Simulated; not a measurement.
Molecular dynamics of ThSi2Pt2

The input (input.yaml):

```yaml
accuracy: low
crystal:
  lattice:
    - [0.0, 0.0, -9.7844]
    - [-4.2551, 4.2551, 0.0]
    - [4.2551, 4.2551, -9.7844]
  atoms:
    - { symbol: Th, position: [0.5, 0.5, 0.0] }
    - { symbol: Si, position: [0.125, 0.5, 0.0] }
    - { symbol: Si, position: [0.875, 0.5, 0.0] }
    - { symbol: Pt, position: [0.0, 0.75, 0.25] }
    - { symbol: Pt, position: [0.0, 0.25, 0.25] }
    - { symbol: Th, position: [0.5, 0.5, 0.5] }
    - { symbol: Si, position: [0.125, 0.5, 0.5] }
    - { symbol: Si, position: [0.875, 0.5, 0.5] }
    - { symbol: Pt, position: [0.0, 0.75, 0.75] }
    - { symbol: Pt, position: [0.0, 0.25, 0.75] }
    - { symbol: Th, position: [0.0, 0.0, 0.0] }
    - { symbol: Si, position: [0.625, 0.0, 0.0] }
    - { symbol: Si, position: [0.375, 0.0, 0.0] }
    - { symbol: Pt, position: [0.5, 0.25, 0.25] }
    - { symbol: Pt, position: [0.5, 0.75, 0.25] }
    - { symbol: Th, position: [0.0, 0.0, 0.5] }
    - { symbol: Si, position: [0.625, 0.0, 0.5] }
    - { symbol: Si, position: [0.375, 0.0, 0.5] }
    - { symbol: Pt, position: [0.5, 0.25, 0.75] }
    - { symbol: Pt, position: [0.5, 0.75, 0.75] }
basis:
  ecutwfc: 420.0
kpoints:
  mp_grid: { grid: [2, 2, 2] }
hamiltonian:
  xc: pbe
scf:
  occupations: { method: fermi_dirac, width: 0.3 }
  lower_state_search: "off"
md:
  timestep: 2.25
  n_steps: 130
  ensemble: nvt_langevin
  temperature: 3500.0
  initial_velocities: maxwell_boltzmann
  seed: 839290
  friction: 0.02
```

Launched with:

```bash
$ dft run input.yaml --threads 2 --pin off --max-ram 5120MiB --backend cpu --events-out ev --progress --plain --runs-dir out
```

It starts from an unrelaxed structure (largest force component 0.56 eV/Å).

Output, in part (step lines):

```
md step     0: t =     0.00 fs  T =  3325.0 K  F+E_penalty+E_count = -158227.12705909 eV  E_kin = 8.595790 eV  (9 SCF iters)
md step     1: t =     2.25 fs  T =  3232.9 K  F+E_penalty+E_count = -158227.06404600 eV  E_kin = 8.357711 eV  (7 SCF iters)
md step     2: t =     4.50 fs  T =  3475.9 K  F+E_penalty+E_count = -158226.89202463 eV  E_kin = 8.985930 eV  (7 SCF iters)
md step     3: t =     6.75 fs  T =  3635.1 K  F+E_penalty+E_count = -158226.59249661 eV  E_kin = 9.397550 eV  (7 SCF iters)
md step     4: t =     9.00 fs  T =  3402.1 K  F+E_penalty+E_count = -158226.18263505 eV  E_kin = 8.795054 eV  (7 SCF iters)
md step     5: t =    11.25 fs  T =  3294.2 K  F+E_penalty+E_count = -158225.72855157 eV  E_kin = 8.516056 eV  (6 SCF iters)
md step     6: t =    13.50 fs  T =  2888.1 K  F+E_penalty+E_count = -158225.27669799 eV  E_kin = 7.466189 eV  (6 SCF iters)
md step     7: t =    15.75 fs  T =  2660.2 K  F+E_penalty+E_count = -158224.85125527 eV  E_kin = 6.877163 eV  (6 SCF iters)
[... lines left out ...]
md step   130: t =   292.50 fs  T =  3995.6 K  F+E_penalty+E_count = -158216.50366657 eV  E_kin = 10.329381 eV  (10 SCF iters)
```

The steps, from the saved trajectory:

```csv
time (fs),T (K),potential energy less start (eV)
0.0,3325,0.000
9.0,3402,0.944
18.0,2704,2.703
27.0,2073,3.927
36.0,2360,4.361
45.0,1739,4.569
54.0,2874,3.956
63.0,2594,4.397
72.0,3050,4.776
81.0,3048,4.894
90.0,2141,6.176
99.0,2566,6.675
108.0,2710,6.423
117.0,2564,6.213
126.0,2616,6.477
135.0,3158,7.394
144.0,2724,8.189
153.0,2857,7.981
162.0,3774,7.254
171.0,3344,7.450
180.0,2826,7.708
189.0,3135,7.978
198.0,2265,7.924
207.0,2082,7.704
216.0,2315,7.330
225.0,2762,7.555
234.0,3021,7.966
243.0,3223,8.177
252.0,3643,9.469
261.0,2938,10.475
270.0,2635,9.780
279.0,3242,9.525
288.0,3638,9.751
```

The run went to its last step. The mean temperature of the second half is 13 % below the set value. A run of 0.29 ps of so small a system gives no equilibrium averages. Limits of this set-up: coarse k mesh, low accuracy level.

Mean squared displacements from the first frame to the last, about the centre of mass: Th 0.13 Å², Si 0.34 Å², Pt 0.30 Å².

Last frame:

```xyz
20
Lattice="0.0000 0.0000 -9.7844 -4.2551 4.2551 0.0000 4.2551 4.2551 -9.7844" Properties=species:S:1:pos:R:3
Th -2.023 1.936 -4.946
Si -2.368 2.132 -1.450
Si -1.902 1.985 -8.881
Pt -2.073 4.365 -3.055
Pt 0.056 1.977 -2.078
Th 0.030 3.984 -9.760
Si -0.369 4.639 -5.200
Si 0.468 4.346 -12.961
Pt -0.186 6.319 -6.667
Pt 1.913 4.421 -7.478
Th -0.177 -0.390 0.281
Si 0.032 0.068 -6.445
Si -0.240 -0.066 -4.207
Pt 0.066 1.919 -7.784
Pt -2.319 3.947 -7.913
Th 1.656 2.183 -4.991
Si 2.397 2.078 -11.012
Si 2.307 2.281 -8.748
Pt 2.744 4.288 -12.234
Pt -0.125 6.286 -12.839
```

Time of the run: 24 min on 2 threads of Arm Neoverse V2 (shared host), peak memory 1.3 GiB.
